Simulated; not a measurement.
# Fe2As: a series of runs, part 2 of 2

Runs on Fe2As, each read by itself: gap and moments.

DFT PBEsol+U, scalar-relativistic, plane waves, PAW. The steps go on from the part before.

### 4 Fi

Contents of input.yaml:

```yaml
crystal:
  lattice:
    - [3.627, 0.0, 0.0]
    - [0.0, 3.627, 0.0]
    - [0.0, 0.0, 11.946]
  atoms:
    - { symbol: Fe, position: [0.0, 0.0, 0.0], spin: -2.0 }
    - { symbol: Fe, position: [0.0, 0.0, 0.5], spin: -2.0 }
    - { symbol: Fe, position: [0.5, 0.5, 0.0], spin: -2.0 }
    - { symbol: Fe, position: [0.5, 0.5, 0.5], spin: -2.0 }
    - { symbol: Fe, position: [0.0, 0.5, 0.165], spin: 2.0 }
    - { symbol: Fe, position: [0.0, 0.5, 0.665], spin: 2.0 }
    - { symbol: Fe, position: [0.5, 0.0, 0.335], spin: 2.0 }
    - { symbol: Fe, position: [0.5, 0.0, 0.835], spin: 2.0 }
    - { symbol: As, position: [0.0, 0.5, 0.3675] }
    - { symbol: As, position: [0.0, 0.5, 0.8675] }
    - { symbol: As, position: [0.5, 0.0, 0.1325] }
    - { symbol: As, position: [0.5, 0.0, 0.6325] }
magnetization:
  spin_polarized: true
scf:
  occupations: { method: gaussian, width: 0.05 }
output:
  forces: true
  stress: true
  populations: true
  write_density: true
  write_potential: true
  elf: true
  volumetric_format: npy
hamiltonian:
  hubbard: { sites: [{ species: Fe, l: d, u_eff: 1.0 }] }
  xc: pbesol
kpoints:
  mp_grid: { grid: [14, 14, 4] }
```

On the command line:

```console
$ dft run input.yaml --threads 2 --pin off --max-ram 6144MiB --backend cpu --events-out ev --progress --plain --runs-dir out
```

Log:

```text
Warning: RAYON_NUM_THREADS=2 ignored (pool sized by the plan → 2); use --threads N
Fe: projections on atomic orbitals take those of the free atom [Ne] 3s2 3p6 3d6 4s2, of charge +0.00 (hamiltonian.pseudopotentials.projection_atoms); the dataset's partial waves leave at most 1.1e-6 of an orbital's norm unspanned inside its sphere
As: projections on atomic orbitals take those of the free atom [Ar] 3d10 4s2 4p3, of charge +0.00 (hamiltonian.pseudopotentials.projection_atoms); the dataset's partial waves leave at most 1.7e-6 of an orbital's norm unspanned inside its sphere
Engine: dft, x86_64-unknown-linux-gnu
Pseudopotentials: kind: paw
Pseudopotential: Fe, paw, valence charge 16, recommended cutoff 420 eV (normal), Fe.paw
Pseudopotential: As, paw, valence charge 15, recommended cutoff 420 eV (normal), As.paw
Functional definition: PBEsol
  exchange = pbesol_x
  correlation = pbesol_c
Crystal: 12 atoms, lattice volume = 157.151 Å³
Basis set: ecut = 420 eV, 3063 PW (Γ), exchange–correlation on 50×50×160 points (8 copies of the dense FFT grid, shifted against one another)
Bands: 123, of which v1, the nominal top of the filled ones, is band 94 counted from 1 (93 counted from 0)
Symmetry: 32 space group operations
Space group: P4/nmm (ITA 129), of the structure as read, at distance tolerance 5.4e-5 Å
Magnetic group: BNS 129.411 (UNI 1071), of the structure as read, at distance tolerance 5.4e-5 Å
k-points: 108 of 784
Non-local potential: Fe, projectors of the file, l = 0: 3, l = 1: 2, l = 2: 3, l = 3: 1
Non-local potential: As, projectors of the file, l = 0: 2, l = 1: 2, l = 2: 3, l = 3: 1
PAW form: soft (Blöchl's): semilocal exchange-correlation on the pseudo side does not see the compensation charge
PAW frozen core: Fe, regenerated for the run's functional, and the local potential with it (the file was generated under x = pbe(κ = 0.804, μ = 0.2195149727645171), c = pbe(β = 0.06672455060314922))
PAW frozen core: As, regenerated for the run's functional, and the local potential with it (the file was generated under x = pbe(κ = 0.804, μ = 0.2195149727645171), c = pbe(β = 0.06672455060314922))
PAW one-centre angular grid: Fe, 590 points (default); XC on 64 Gauss nodes
PAW one-centre angular grid: As, 590 points (default); XC on 64 Gauss nodes
Initial density: superposition of atomic densities (chi_scale 0.1, normalization cell)
Starting moments: Σ|m| = 16 μB on 8 of 12 sites
Starting magnetic order: compensated ferrimagnet; no operation exchanges its spin sublattices
Initial wavefunctions: pseudopotential atomic-orbital guess
Functional: x = pbesol(κ = 0.804, μ = 0.12345679012345678), c = pbesol(β = 0.046)
SCF iter   1: F=—  HF=-54837.952541 eV  |F-HF|=—  |Δ(HF+E_count)|=         —  Δρ=7.99e-2 (↑7.99e-2 ↓7.94e-2)  dr2=4.56e1  dr2_m=4.69e0  M=5.260 μB ∫|m|=16.408 μB  β_m=0.30  ethr=3.10e-3  ⟨swp⟩=5.2  Hψ=86614  notcnv=0  defer=847
preconditioner: auto → Kerker (q_TF=auto, 2.811 Å⁻¹)  [metal: Δε(μ)=0.001 eV  Ē_g=7.888 eV  σ=0.050 eV  W_gap=0.01  n_scr=66 (ndim 8)  ℏωp=27.1 eV  f_vac=0.000  D(μ)=26.79/eV (n_scr^D=456)]
spin=Collinear: Kerker preconditioning applied to the charge; magnetization (m = ρ↑ − ρ↓) channel mixes plain (no charge-response kernel on spin).
SCF iter   2: F=—  HF=-54840.328857 eV  |F-HF|=—  |Δ(HF+E_count)|=    2.38e0  Δρ=1.33e-1 (↑1.06e-1 ↓1.33e-1)  dr2=8.84e1  dr2_m=1.04e0  M=-0.563 μB ∫|m|=14.439 μB  β_m=0.30  ethr=3.10e-3  ⟨swp⟩=3.3  Hψ=46809  notcnv=0  defer=4138
SCF iter   3: F=—  HF=-54837.112788 eV  |F-HF|=—  |Δ(HF+E_count)|=    3.22e0  Δρ=5.55e-2 (↑3.25e-2 ↓5.55e-2)  dr2=1.16e1  dr2_m=1.97e0  M=3.756 μB ∫|m|=16.748 μB  β_m=0.30  ethr=3.10e-3  ⟨swp⟩=3.0  Hψ=39978  notcnv=0  defer=4362
SCF iter   4: F=—  HF=-54836.664486 eV  |F-HF|=—  |Δ(HF+E_count)|=   4.48e-1  Δρ=4.41e-2 (↑2.48e-2 ↓4.41e-2)  dr2=4.87e0  dr2_m=1.39e0  M=3.936 μB ∫|m|=17.223 μB  β_m=0.30  ethr=3.10e-3  ⟨swp⟩=2.3  Hψ=31257  notcnv=0  defer=4243
SCF iter   5: F=—  HF=-54836.607542 eV  |F-HF|=—  |Δ(HF+E_count)|=   5.69e-2  Δρ=2.53e-2 (↑2.53e-2 ↓1.68e-2)  dr2=2.49e-1  dr2_m=5.96e-1  M=3.296 μB ∫|m|=17.343 μB  β_m=1.00  ethr=2.59e-3  ⟨swp⟩=2.1  Hψ=28819  notcnv=0  defer=4195
SCF iter   6: F=—  HF=-54836.685382 eV  |F-HF|=—  |Δ(HF+E_count)|=   7.78e-2  Δρ=1.16e-2 (↑7.77e-3 ↓1.16e-2)  dr2=2.51e-1  dr2_m=8.80e-2  M=3.696 μB ∫|m|=17.898 μB  β_m=1.00  ethr=1.32e-4  ⟨swp⟩=2.7  Hψ=44008  notcnv=0  defer=4289
SCF iter   7: F=—  HF=-54836.782027 eV  |F-HF|=—  |Δ(HF+E_count)|=   9.66e-2  Δρ=5.50e-3 (↑2.06e-3 ↓5.50e-3)  dr2=8.76e-2  dr2_m=6.67e-3  M=3.706 μB ∫|m|=18.059 μB  β_m=0.30  ethr=1.32e-4  ⟨swp⟩=2.3  Hψ=28894  notcnv=0  defer=4287
Mixer restart at iter 7: flushing history
spin-set hold released at iteration 7 (site moments contracting): the magnetisation degrees of freedom join the quasi-Newton model from the next iteration; the mixer history was flushed
SCF iter   8: F=—  HF=-54836.912211 eV  |F-HF|=—  |Δ(HF+E_count)|=   1.30e-1  Δρ=5.81e-3 (↑5.81e-3 ↓3.69e-3)  dr2=1.05e-1  dr2_m=9.92e-3  M=3.543 μB ∫|m|=18.063 μB  β_m=0.47  ethr=4.66e-5  ⟨swp⟩=2.0  Hψ=29216  notcnv=0  defer=4287
SCF iter   9: F=—  HF=-54837.047306 eV  |F-HF|=—  |Δ(HF+E_count)|=   1.35e-1  Δρ=1.61e-2 (↑6.87e-3 ↓1.61e-2)  dr2=9.40e-1  dr2_m=4.77e-2  M=3.867 μB ∫|m|=18.439 μB  β_m=0.15  ethr=4.66e-5  ⟨swp⟩=2.6  Hψ=37973  notcnv=0  defer=4337  recentre
[... 1 line left out ...]
SCF iter  11: F=—  HF=-54837.085672 eV  |F-HF|=—  |Δ(HF+E_count)|=   8.17e-2  Δρ=1.60e-3 (↑1.60e-3 ↓1.52e-3)  dr2=9.37e-4  dr2_m=3.03e-3  M=3.557 μB ∫|m|=18.622 μB  β_m=0.40  ethr=2.96e-6  ⟨swp⟩=2.3  Hψ=44786  notcnv=0  defer=4308
SCF iter  12: F=—  HF=-54837.086751 eV  |F-HF|=—  |Δ(HF+E_count)|=   1.08e-3  Δρ=8.47e-4 (↑8.47e-4 ↓6.61e-4)  dr2=3.45e-4  dr2_m=6.82e-4  M=3.540 μB ∫|m|=18.682 μB  β_m=0.67  ethr=4.98e-7  ⟨swp⟩=2.0  Hψ=41494  notcnv=0  defer=4297
SCF iter  13: F=—  HF=-54837.087024 eV  |F-HF|=—  |Δ(HF+E_count)|=   2.74e-4  Δρ=3.56e-4 (↑2.06e-4 ↓3.56e-4)  dr2=6.25e-5  dr2_m=1.01e-4  M=3.527 μB ∫|m|=18.722 μB  β_m=0.80  ethr=1.84e-7  ⟨swp⟩=2.0  Hψ=35658  notcnv=0  defer=4297
SCF iter  14: F=—  HF=-54837.087056 eV  |F-HF|=—  |Δ(HF+E_count)|=   3.22e-5  Δρ=1.34e-4 (↑6.61e-5 ↓1.34e-4)  dr2=3.62e-5  dr2_m=7.36e-6  M=3.520 μB ∫|m|=18.738 μB  β_m=0.88  ethr=3.32e-8  ⟨swp⟩=2.0  Hψ=37630  notcnv=0  defer=4297
SCF iter  15: F=—  HF=-54837.087062 eV  |F-HF|=—  |Δ(HF+E_count)|=   5.60e-6  Δρ=4.38e-5 (↑3.35e-5 ↓4.38e-5)  dr2=2.68e-6  dr2_m=9.09e-7  M=3.517 μB ∫|m|=18.741 μB  β_m=0.94  ethr=1.92e-8  ⟨swp⟩=2.0  Hψ=35435  notcnv=0  defer=4297
SCF iter  16: F=—  HF=-54837.087063 eV  |F-HF|=—  |Δ(HF+E_count)|=   1.22e-6  Δρ=3.51e-5 (↑3.51e-5 ↓2.23e-5)  dr2=5.77e-6  dr2_m=2.23e-7  M=3.516 μB ∫|m|=18.742 μB  β_m=0.94  ethr=1.42e-9  ⟨swp⟩=2.0  Hψ=38339  notcnv=0  defer=4297
SCF iter  17: F=—  HF=-54837.087063 eV  |F-HF|=—  |Δ(HF+E_count)|=   1.00e-7  Δρ=2.20e-5 (↑1.58e-5 ↓2.20e-5)  dr2=1.76e-6  dr2_m=2.82e-8  M=3.516 μB ∫|m|=18.743 μB  β_m=0.84  ethr=1.42e-9  ⟨swp⟩=2.0  Hψ=35685  notcnv=0  defer=4297
iter 18 met the thresholds in force, and the SCF goes on: an eigenvalue changes by 0.82 meV, over its tolerance of 0.50 meV (output.eigenvalues, Limitations)
SCF iter  18: F=-54837.087063 eV  HF=-54837.087063 eV  |F-HF|=7.22e-8  |Δ(HF+E_count)|=   1.93e-7  Δρ=6.15e-6 (↑2.35e-6 ↓6.15e-6)  dr2=8.64e-8  dr2_m=8.53e-9  M=3.516 μB ∫|m|=18.744 μB  β_m=0.86  ethr=5.32e-11  ⟨swp⟩=12.1  Hψ=201008  notcnv=0
SCF iter  19: F=-54837.087063 eV  HF=-54837.087063 eV  |F-HF|=2.08e-8  |Δ(HF+E_count)|=   4.09e-9  Δρ=2.48e-6 (↑2.30e-6 ↓2.48e-6)  dr2=2.48e-8  dr2_m=1.39e-9  M=3.516 μB ∫|m|=18.744 μB  ethr=4.60e-11  ⟨swp⟩=5.7  Hψ=138197  notcnv=0
SCF 1 converged in 19 iterations: F = -54837.087063 eV  dr2 = 2.48e-8
WARN: an SCF from ferromagnetic starting moments (2.00, 2.00, 2.00, 2.00, 2.65, 2.65, 2.65, 2.65, 0.00, 0.00, 0.00, 0.00 Bohr magnetons, atom by atom) was not made, by what the run has read of turns of its moments that order reads lower: the deck asks for what bars it, or types moments that do (magnetization.spin_polarized, in the input reference, names some of the keys), or the run goes by scf.lower_state_search: light, the default, which as a rule tries one only behind a close that has lost an order of both signs, or on which an open d or half-filled 4f shell of a PAW file has lost a moment that was set nearer to Hund's than to what is left; or, under a Hubbard U, one that names an f shell that the input leaves bare beside given moments, or a larger moment for a shell of low spin that is given one. standard, with a start from the atoms, tries one behind each close (in a relaxation, ahead of its steps or at their end). To set out from that order, type those moments (crystal.atoms[].spin; where shells were raised to Hund's moment, beside crystal.symmetry.detect: false) under scf.lower_state_search: light. The bands of the close that named these starting moments, or of the one ahead of a search that led to it (under cold or Methfessel-Paxton smearing those of the Gaussian ahead of it) read a cost of -697.95 meV for the turn to them, carried on from a small turn (-697.95 by the pairs of d shells alone)
SCF converged after 19 iterations
an eigenvalue changed by more than its tolerance at an iteration that met the thresholds in force, so the SCF went on 1 time: the last check found none over its tolerance
Magnetization: 3.5160 μB (95.7580 up, 92.2420 down)
Absolute magnetization: 18.7486 μB (∫|ρ↑−ρ↓|, with the PAW one-centre terms)
Spin contamination: 7.0027 ħ² per cell (⟨S²⟩ above its minimum at these occupations)
Per-site moments (μB) at R_I (Å): [(-1.7844511628674424, 0.9929330456754137), (-1.7844511628674427, 0.9929330456754137), (-1.7844511628674422, 0.9929330456754137), (-1.7844511628674422, 0.9929330456754137), (2.6063956093193235, 0.9978643125), (2.606395609319323, 0.9978643125000003), (2.606395609319323, 0.9978643125000003), (2.606395609319323, 0.9978643125000003), (0.033841844938944654, 0.992933045675414), (0.03384184493894493, 0.9929330456754137), (0.033841844938945716, 0.9929330456754142), (0.033841844938945584, 0.9929330456754137)]
Free energy (F): -54837.087063 eV
Harris-Foulkes:  -54837.087063 eV  (|F-HF|=2.08e-8)
Internal energy: -54837.079910 eV  (E = F + TS)
E sigma→0 (E₀):  -54837.083487 eV
Entropy (-TS):   -0.007153 eV (-0.596 meV/atom)
Fermi energy:    17.260491 eV
--- Per-component energies (eV) ---
  E_band       = -2462.157815
  E_kinetic    = 3232.000197
  E_local      = -23790.086157  (includes V_loc(G=0)·N_el)
  E_nonlocal   = -880.812339
  E_hartree    = 11007.236774
  E_xc         = -1252.633944
  E_vxc        = -1530.159935  (∫ρ·V_xc dr)
  E_hubbard    = 5.859339  (on-site DFT+U / exact-exchange correction)
  E_vhub       = -15.875068  (the Hubbard potential's part of the band-sum identity)
  E_paw        = -17874.819563  (= ΣΔE_a)
  E_vpaw       = -1491.685857  (= ΣTr[D̂ρ^β])
  E_aug_tail   = 0.006949  (compensation charges beyond the density's cutoff)
  E_ewald      = -25289.130495
  E_core_change = 5.299328  (= ΣΔE_core)
  E_smearing   = -0.007153  (= −TS)
  E_closure    = 0.000000  (closes the sum)
  Σ components = -54837.087063   (vs F -54837.087063, Δ=0.00e0)
--- Forces (eV/Å), atoms counted from 1 ---
  atom   1  Fe     0.00000000    -0.00000000     0.00000000
  atom   2  Fe     0.00000000    -0.00000000    -0.00000000
  atom   3  Fe     0.00000000    -0.00000000     0.00000000
  atom   4  Fe    -0.00000000    -0.00000000    -0.00000000
  atom   5  Fe    -0.00000000    -0.00000000     0.62869827
  atom   6  Fe    -0.00000000    -0.00000000     0.62869827
  atom   7  Fe     0.00000000    -0.00000000    -0.62869827
  atom   8  Fe     0.00000000    -0.00000000    -0.62869827
  atom   9  As     0.00000000    -0.00000000    -0.74776529
  atom  10  As     0.00000000    -0.00000000    -0.74776529
  atom  11  As    -0.00000000    -0.00000000     0.74776529
  atom  12  As    -0.00000000    -0.00000000     0.74776529
  max |Σ_I F_I| component: 7.77e-16 eV/Å
--- Stress (GPa, compression-positive) ---
       -4.553744       0.000000       0.000000
        0.000000      -4.553744       0.000000
        0.000000       0.000000      -0.803303
  P = ⅓ Tr σ = -3.3036 GPa (-33.036 kbar)
--- Band table (eV; the first three rows and the last of 216) ---
  k-point 0 ↑: bands = ["-71.0000", "-70.9999", "-70.9988", "-70.9986", "-68.4461", "-68.4461", "-68.4014", "-68.4014", "-37.3986", "-37.3986", "-37.3984", "-37.3984", "-37.3927", "-37.3927", "-37.3924", "-37.3924", "-36.8308", "-36.8291", "-36.8228", "-36.8211", "-34.7854", "-34.7854", "-34.7853", "-34.7853", "-34.7046", "-34.7045", "-34.6603", "-34.6603", "-34.5961", "-34.5961", "-34.5960", "-34.5960", "-18.7699", "-18.7697", "-18.7696", "-18.7692", "-18.7691", "-18.7689", "-18.7676", "-18.7670", "-18.7513", "-18.7513", "-18.7507", "-18.7507", "-18.7496", "-18.7496", "-18.7490", "-18.7490", "-18.7480", "-18.7480", "-18.7476", "-18.7474", "3.2931", "3.9841", "4.0863", "5.0102", "10.1094", "10.9169", "11.5254", "12.7103", "12.9219", "12.9219", "12.9834", "13.0964", "13.1892", "13.1892", "13.2342", "13.5479", "13.6037", "13.6037", "13.6896", "13.8278", "13.8278", "13.8900", "13.9291", "13.9337", "14.2127", "14.2127", "14.2216", "14.2666", "14.5820", "14.5820", "14.8612", "14.9254", "15.0190", "15.4050", "15.4558", "15.7072", "15.7072", "16.0051", "16.0385", "16.0385", "16.9553", "16.9620", "17.7177", "17.8339", "17.8339", "18.3610", "18.3610", "18.5444", "18.5856", "18.5870", "18.6603", "18.6603", "19.2282", "19.2282", "19.2838", "20.0389", "20.0389", "20.6689", "21.7425", "22.1207", "23.1205", "23.5207", "23.6095", "23.8804", "23.8804", "24.0128", "24.4446", "25.0277", "25.0277", "26.4896", "26.6007"]
[... 3 lines left out ...]
Occupation matrices written to <dir>
--- Löwdin populations: 12 sites ---
  site symbol       q [e]    m [muB]
     0     Fe     15.6517    -1.8421
     1     Fe     15.6517    -1.8421
     2     Fe     15.6517    -1.8421
     3     Fe     15.6517    -1.8421
     4     Fe     15.4637     2.6943
     5     Fe     15.4637     2.6943
     6     Fe     15.4637     2.6943
     7     Fe     15.4637     2.6943
     8     As     15.4570     0.0566
     9     As     15.4570     0.0566
    10     As     15.4570     0.0566
    11     As     15.4570     0.0566
  spilling = 0.009097 (of n_electrons = 188.000000)
```

Caution: the run may have ended on a state that is not the lowest.

Run time: 3.2 min. Hardware: 2 threads of Intel Xeon Gold 6455B (Sapphire Rapids), shared host; peak memory 3.6 GiB.

Density in a lattice plane of the grid's cell (edges 3.63 and 11.95 Å, at 0.000 of the third edge), which holds Fe and As.

Ten even steps from '0' (0.07 e/Å³) to '9' (35.59 e/Å³):
```
10000000
00000000
00027200
00013100
00000000
00000000
00016100
00003000
10000000
92000002
10000000
00000000
00027200
00013100
00000000
00000000
00016100
00003000
10000000
92000002
```
Columns run along the first of these edges and rows up along the second, over one cell in 8 and 20 even steps from the bottom left corner. Atoms in the plane (fractional): Fe at (0.00, 0.00), Fe at (0.00, 0.50), Fe at (0.50, 0.34), Fe at (0.50, 0.83), As at (0.50, 0.13), As at (0.50, 0.63).

ELF in the same plane.

Ten even steps from ' ' (0.09) to '@' (0.89):
```
==::  ::::::  ::
..::....::....::
....  ++@@++  ..
      --**--    
    ..........  
  ..++######++..
..--**--  --**--
..--**==..==**--
==::..++++++..::
@@**  ..::..  **
==::  ::::::  ::
..::....::....::
....  ++@@++  ..
      --**--    
    ..........  
  ..++######++..
..--**--  --**--
..--**==..==**--
==::..++++++..::
@@**  ..::..  **
```
Columns run along the first of these edges and rows up along the second, over one cell in 8 and 20 even steps from the bottom left corner. Atoms in the plane (fractional): Fe at (0.00, 0.00), Fe at (0.00, 0.50), Fe at (0.50, 0.34), Fe at (0.50, 0.83), As at (0.50, 0.13), As at (0.50, 0.63).

Both are smooth fields of the valence electrons: close to the nuclei they are not physical.

Spin density (up less down) in a lattice plane of the grid's cell (edges 3.63 and 11.95 Å, at 0.000 of the third edge), which holds Fe and As.

Values in e/Å³, 12 rows by 6 columns:
```
-0.01 -0.03  0.03  0.03  0.03 -0.03
 0.00  0.03  0.94  6.31  0.94  0.03
-0.01  0.00  0.01  0.00  0.01  0.00
 0.00 -0.01  0.00  0.00  0.00 -0.01
-0.01 -0.01  0.02  0.02  0.02 -0.01
-4.66 -0.71 -0.02  0.01 -0.02 -0.71
-0.01 -0.03  0.03  0.03  0.03 -0.03
 0.00  0.03  0.94  6.31  0.94  0.03
-0.01  0.00  0.01  0.00  0.01  0.00
 0.00 -0.01  0.00  0.00  0.00 -0.01
-0.01 -0.01  0.02  0.02  0.02 -0.01
-4.66 -0.71 -0.02  0.01 -0.02 -0.71
```
Columns run along the first of these edges and rows up along the second, over one cell in 6 and 12 even steps from the bottom left corner. Atoms in the plane (fractional): Fe at (0.00, 0.00), Fe at (0.00, 0.50), Fe at (0.50, 0.34), Fe at (0.50, 0.83), As at (0.50, 0.13), As at (0.50, 0.63).

Maxima of ELF outside the ion cores: 0.68 on the As–Fe line, 1.0 Å from As; 0.61 beside As, off the lines to its neighbours, 1.0 Å from As.

### 5 Results

What follows sums up all 2 parts.

| step | level | volume (Å³/atom) | pressure (GPa) | gap on the mesh (eV) | largest spin moment (μB) | time |
| --- | --- | --- | --- | --- | --- | --- |
| 2 | PBEsol+U, scalar-relativistic | 13.096 | -2.3 | metal | 2.65 | 18 min |
| 3 | PBEsol+U, scalar-relativistic | 13.096 | -4.5 | metal | 2.61 | 5.3 min |
| 4 | PBEsol+U, scalar-relativistic | 13.096 | -3.3 | metal | 2.61 | 3.2 min |

Each row holds for the state that its run reached, which need not be the ground state, so the rows aren't joined into a trend here.
